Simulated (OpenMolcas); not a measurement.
# Ni⁴⁺ among point charges: CASSCF and CASPT2 levels and susceptibility

Aim: the splitting of the states of Ni⁴⁺ in the field of 6 point charges, its lowest levels with spin-orbit coupling and its magnetic susceptibility.

Method: state-averaged CASSCF and CASPT2, spin-orbit coupling by RASSI with atomic mean-field integrals. Code: OpenMolcas 26.06.

## Step 1: Starting point

```
Species                           : Ni⁴⁺ (nickel, Z = 28, 24 electrons)
Basis                             : ANO-RCC-VDZP [5s4p2d1f], 34 functions
Scalar Hamiltonian                : DKH2, point nucleus
Inactive shells                   : 1s 2s 2p 3s 3p
Active space                      : 6 electrons in 5 orbitals (3d)
Some configurations of this space : 3d6
Orbitals                          : optimised for each spin and parity, averaged over all roots
```

The outer shells:

3d6
```
3d [↑↓][↑ ][↑ ][↑ ][↑ ]
```

The ion sits among 6 point charges of -0.8 e arranged as a trigonal prism (D3h), 1.88 Å from the ion, with a polar angle of 53.0° against the regular 49.1°.

The work runs as a chain of OpenMolcas steps in one folder; each step below is one input file. Labels, J, g values, rates, χT and fits are worked out afterwards by a script from the matrices that RASSI stores.

## Step 2: Basis and integrals

Input file a.inp:

```
&GATEWAY
Coord
1

Ni 0.0 0.0 0.0
Basis=ANO-RCC-VDZP
Group=NoSym
NoMove
AngMom=0.0 0.0 0.0
AMFI
XField
6 Angstrom 0
1.501987 0.000000 1.130678 -0.800000
-0.750994 1.300759 1.130678 -0.800000
-0.750994 -1.300759 1.130678 -0.800000
1.501987 0.000000 -1.130678 -0.800000
-0.750994 1.300759 -1.130678 -0.800000
-0.750994 -1.300759 -1.130678 -0.800000
&SEWARD
```

Command:

```bash
> OMP_NUM_THREADS=1 MOLCAS_MEM=1689 MOLCAS_PROJECT=a pymolcas a.inp > a.log
```

Output:

```text
Basis set label: NI.ANO-RCC...5S4P2D1F.

      Electronic valence basis set:
      ------------------
      Associated Effective Charge  28.000000 au
      Associated Actual Charge     28.000000 au
      Nuclear Model: Point charge

      Shell  nPrim  nBasis  Cartesian Spherical Contaminant
         s      21       5        X
         p      15       4        X
         d      10       2                 X
         f       6       1                 X
                  Relativistic Douglas-Kroll-Hess integrals:
                    - DKH order of Hamiltonian: 2
                    - DKH order of Properties : 0
                  Atomic mean-field integrals
```

## Step 3: Reference wave functions, quintets, 5 roots

Input file a.inp:

```
&RASSCF
FileOrb=start.orb
Symmetry=1
Spin=5
nActEl=6 0 0
Inactive=9
Ras2=5
CIRoot=5 5 1
SDav=5
CIMx=300
Iter=120 100
PrWF=0.3
OrbListing=Nothing
MaxOrb=0
>>> COPY $Project.JobIph JOB001
```

start.orb holds the contracted functions of the basis, ordered by shell, or the orbitals of the step before.

Output, cut to the lines that bear on the results:

```text
[...]
      Number of active orbitals                  5
[...]
      Spin quantum number                      2.0
[...]
      Active orbitals                            5
[...]
      Number of CSFs                             5
      Number of root(s) required                 5
[...]
      Convergence after  8 iterations
[...]
      Natural orbitals and occupation numbers for root  1
      sym 1:   2.000000   1.000000   1.000000   1.000000   1.000000
      Natural orbitals and occupation numbers for root  2
      sym 1:   2.000000   1.000000   1.000000   1.000000   1.000000
      Natural orbitals and occupation numbers for root  3
      sym 1:   1.000000   1.000000   2.000000   1.000000   1.000000
::    RASSCF root number  1 Total energy:  -1520.40818440
::    RASSCF root number  2 Total energy:  -1520.40818440
::    RASSCF root number  3 Total energy:  -1520.40758202
::    RASSCF root number  4 Total energy:  -1520.40418925
::    RASSCF root number  5 Total energy:  -1520.40418923
```

## Step 4: Reference wave functions, triplets, 45 roots

Input file a.inp:

```
&RASSCF
FileOrb=start.orb
Symmetry=1
Spin=3
nActEl=6 0 0
Inactive=9
Ras2=5
CIRoot=45 45 1
SDav=45
CIMx=300
Iter=120 100
PrWF=0.3
OrbListing=Nothing
MaxOrb=0
>>> COPY $Project.JobIph JOB002
```

Output, cut to the lines that bear on the results:

```text
[...]
      Number of active orbitals                  5
[...]
      Spin quantum number                      1.0
[...]
      Active orbitals                            5
[...]
      Number of CSFs                            45
      Number of root(s) required                45
[...]
      Convergence after  7 iterations
[...]
      Natural orbitals and occupation numbers for root  1
      sym 1:   1.301455   0.872261   1.301454   0.872260   1.652569
      Natural orbitals and occupation numbers for root  2
      sym 1:   1.301436   0.872253   1.301437   0.872253   1.652621
      Natural orbitals and occupation numbers for root  3
      sym 1:   1.202021   0.999784   1.202021   1.000216   1.595958
::    RASSCF root number  1 Total energy:  -1520.27603134
::    RASSCF root number  2 Total energy:  -1520.27603038
::    RASSCF root number  3 Total energy:  -1520.27547416
[...]
::    RASSCF root number 27 Total energy:  -1520.23863279
::    RASSCF root number 28 Total energy:  -1520.23863279
::    RASSCF root number 29 Total energy:  -1520.23794582
::    RASSCF root number 30 Total energy:  -1520.23794128
```

## Step 5: CASSCF: singlets, 50 roots

Input file a.inp:

```
&RASSCF
FileOrb=start.orb
Symmetry=1
Spin=1
nActEl=6 0 0
Inactive=9
Ras2=5
CIRoot=50 50 1
SDav=50
CIMx=300
Iter=120 100
PrWF=0.3
OrbListing=Nothing
MaxOrb=0
>>> COPY $Project.JobIph JOB003
```

Command:

```bash
> OMP_NUM_THREADS=1 MOLCAS_MEM=1689 MOLCAS_PROJECT=a pymolcas a.inp > a.log
```

Output, cut to the lines that bear on the results:

```text
[...]
      Number of active orbitals                  5
[...]
      Spin quantum number                      0.0
[...]
      Active orbitals                            5
[...]
      Number of CSFs                            50
      Number of root(s) required                50
[...]
      Convergence after  7 iterations
[...]
      Natural orbitals and occupation numbers for root  1
      sym 1:   1.464163   0.746499   1.464162   0.746499   1.578677
      Natural orbitals and occupation numbers for root  2
      sym 1:   1.051168   0.727459   1.430668   0.974074   1.816631
      Natural orbitals and occupation numbers for root  3
      sym 1:   1.816567   0.727458   1.430797   0.974075   1.051103
::    RASSCF root number  1 Total energy:  -1520.21113866
::    RASSCF root number  2 Total energy:  -1520.21055616
::    RASSCF root number  3 Total energy:  -1520.21055616
[...]
::    RASSCF root number 27 Total energy:  -1520.14465305
::    RASSCF root number 28 Total energy:  -1520.14465304
::    RASSCF root number 29 Total energy:  -1520.10630144
::    RASSCF root number 30 Total energy:  -1520.10571164
```

## Step 6: RASSI: spin-orbit coupling between the states

Input file a.inp:

```
&RASSI
NrOfJobIphs=3 5 45 50
1 2 3 4 5
1 2 3 4 5 6 7 8 9 10 11 12 13 14 15 16 17 18 19 20 21 22 23 24 25 26 27
28 29 30 31 32 33 34 35 36 37 38 39 40 41 42 43 44 45
1 2 3 4 5 6 7 8 9 10 11 12 13 14 15 16 17 18 19 20 21 22 23 24 25 26 27
28 29 30 31 32 33 34 35 36 37 38 39 40 41 42 43 44 45 46 47 48 49 50
IphNames
JOB001
JOB002
JOB003
EJob
SpinOrbit
DIPRint=1.0
SOCoupling=1000.0
Subsets=2
Property=9
'ANGMOM' 1 'ANGMOM' 2 'ANGMOM' 3 'MLTPL  1' 1 'MLTPL  1' 2 'MLTPL  1' 3
'AMFI' 1 'AMFI' 2 'AMFI' 3
SOProperty=3
'ANGMOM' 1 'ANGMOM' 2 'ANGMOM' 3
```

Command:

```bash
> OMP_NUM_THREADS=1 MOLCAS_MEM=1689 MOLCAS_PROJECT=a pymolcas a.inp > a.log
```

Output, cut to the lines that bear on the results:

```text
SPIN-FREE ENERGIES:
  (Shifted by EMIN (a.u.) =      -1520.4081844015)
 SF State       Relative EMIN(au)   Rel lowest level(eV)    D:o, cm**(-1)      L_eff
     1             0.0000000000        0.0000000000              0.0000         2.0
     2             0.0000000014        0.0000000395              0.0003         2.0
     3             0.0006023789        0.0163915661            132.2069         2.0
     4             0.0039951542        0.1087136835            876.8350         2.0
     5             0.0039951679        0.1087140568            876.8380         2.0
     6             0.1321530602        3.5960679660          29004.2442         5.0
     7             0.1321540262        3.5960942499          29004.4562         5.0
     8             0.1327102456        3.6112297505          29126.5322         5.0
     9             0.1327102456        3.6112297505          29126.5322         5.0
    10             0.1334013576        3.6300358681          29278.2138         5.0
[...]
Eigenvalues of complex Hamiltonian:
   -----------------------------------
  (Shifted by EMIN (a.u.) =      -1520.4081844015)
 SO State       Relative EMIN(au)   Rel lowest level(eV)    D:o, cm**(-1)     J-value
     1            -0.0043569550        0.0000000000              0.0000         1.6
     2            -0.0043569550        0.0000000000              0.0000         1.6
     3            -0.0031736185        0.0322002274            259.7123         2.7
     4            -0.0031736149        0.0322003239            259.7131         2.7
     5            -0.0025342608        0.0495980353            400.0351         3.9
     6            -0.0024633493        0.0515276364            415.5984         3.4
     7            -0.0024633487        0.0515276530            415.5985         3.4
     8            -0.0024611649        0.0515870779            416.0778         3.8
     9            -0.0024611580        0.0515872640            416.0793         3.8
    10             0.0001093657        0.1215347766            980.2441         2.4
    11             0.0001093663        0.1215347938            980.2442         2.4
[...]
```

These steps: 21 s of run time, 1 thread of Arm Neoverse V2, shared host.

States without spin-orbit coupling:

```
  state  degeneracy  E (cm-1)  free-ion L (%)
     5E           2         0         D (100)
    5A1           1       132         D (100)
     5E           2       877         D (100)
triplet           2     29004          H (99)
     3E           2     29127         H (100)
     3E           2     29278         H (100)
     3E           2     29483          H (98)
    3A2           1     29561          H (98)
     3E           2     29849         H (100)
     3E           2     32645          P (89)
    3A2           1     32685          P (92)
     3E           2     33549         F (100)
    3A2           1     33802          F (99)
    3A1           1     33803          F (99)
     3E           2     33908          F (90)
    3A2           1     34058          F (91)
     3E           2     36744         G (100)
    3A1           1     36754         G (100)
     3E           2     36943          G (99)
     3E           2     37212          G (99)
    3A1           1     37363         G (100)
    3A2           1     37364         G (100)
    1A1           1     43247          I (99)
     1E           2     43374          I (99)
```

With spin-orbit coupling:

| E (cm-1) | Degeneracy | Label | 2S+1 | g |
| --- | --- | --- | --- | --- |
| 0.0 | 2 | E | 5 | 0.00 0.00 12.00 |
| 259.7 | 2 |  | 5 | 0.00 0.00 8.31 |
| 400.0 | 1 | A1 | 5 |  |
| 415.6 | 2 | E | 5 | 0.00 0.00 5.68 |
| 416.1 | 2 | E | 5 | 0.00 0.00 3.23 |
| 980.2 | 2 | E | 5 | 0.00 0.00 6.25 |
| 1168 | 2 | E | 5 | 0.00 0.00 1.16 |
| 1430 | 1 | A2 | 5 |  |
| 1523 | 2 |  | 5 | 0.00 0.00 9.70 |
| 1639 | 1 | A1 | 5 |  |
| 2059 | 2 | E | 5 | 0.00 0.00 6.08 |
| 2159 | 2 | E | 5 | 0.00 0.00 3.37 |
| 2297 | 1 | A2 | 5 |  |
| 2530 | 2 | E | 5 | 0.00 0.00 4.25 |
| 2644 | 1 | A1 | 5 |  |
| 29485 | 2 | E | 3 | 0.00 0.00 9.65 |
| 29589 | 1 | A1 | 3 |  |
| 29589 | 1 | A2 | 3 |  |
| 29625 | 2 | E | 3 | 0.00 0.00 11.95 |
| 29761 | 2 | E | 3 | 0.00 0.00 3.95 |
| 29911 | 2 | E | 3 | 0.00 0.00 1.98 |
| 29965 | 1 | A1 | 3 |  |
| 30013 | 2 | E | 3 | 0.00 0.00 8.32 |
| 30036 | 1 | A2 | 3 |  |

The table of states holds 24 of 62 computed; the rest, higher up, is left out. Labels of spin-orbit levels are those of the rotation subgroup (D3 for D3h). Principal g values are given for doublets only; a zero marks a field direction without first-order Zeeman splitting.

Powder χT (cm³ K/mol): 4.52 at 2 K, 4.54 at 5 K, 4.57 at 10 K, 4.64 at 20 K, 4.84 at 50 K, 5.12 at 100 K, 5.29 at 150 K, 5.38 at 200 K, 5.43 at 250 K, 5.45 at 300 K.

Orbitals of the lowest block (energies include the constant potential of the surroundings):

```
shell     space  energy (hartree)  mean occupation  ⟨r²⟩ (bohr²)
   1s  inactive         -309.6898            2.000       0.00389
   2s  inactive          -39.5970            2.000        0.0700
   2p  inactive          -34.0557            6.000        0.0566
   3s  inactive           -5.9185            2.000         0.627
   3p  inactive           -4.1949            6.000         0.681
   3d      RAS2                              6.000         0.889
```

[end of part 1 of 2]
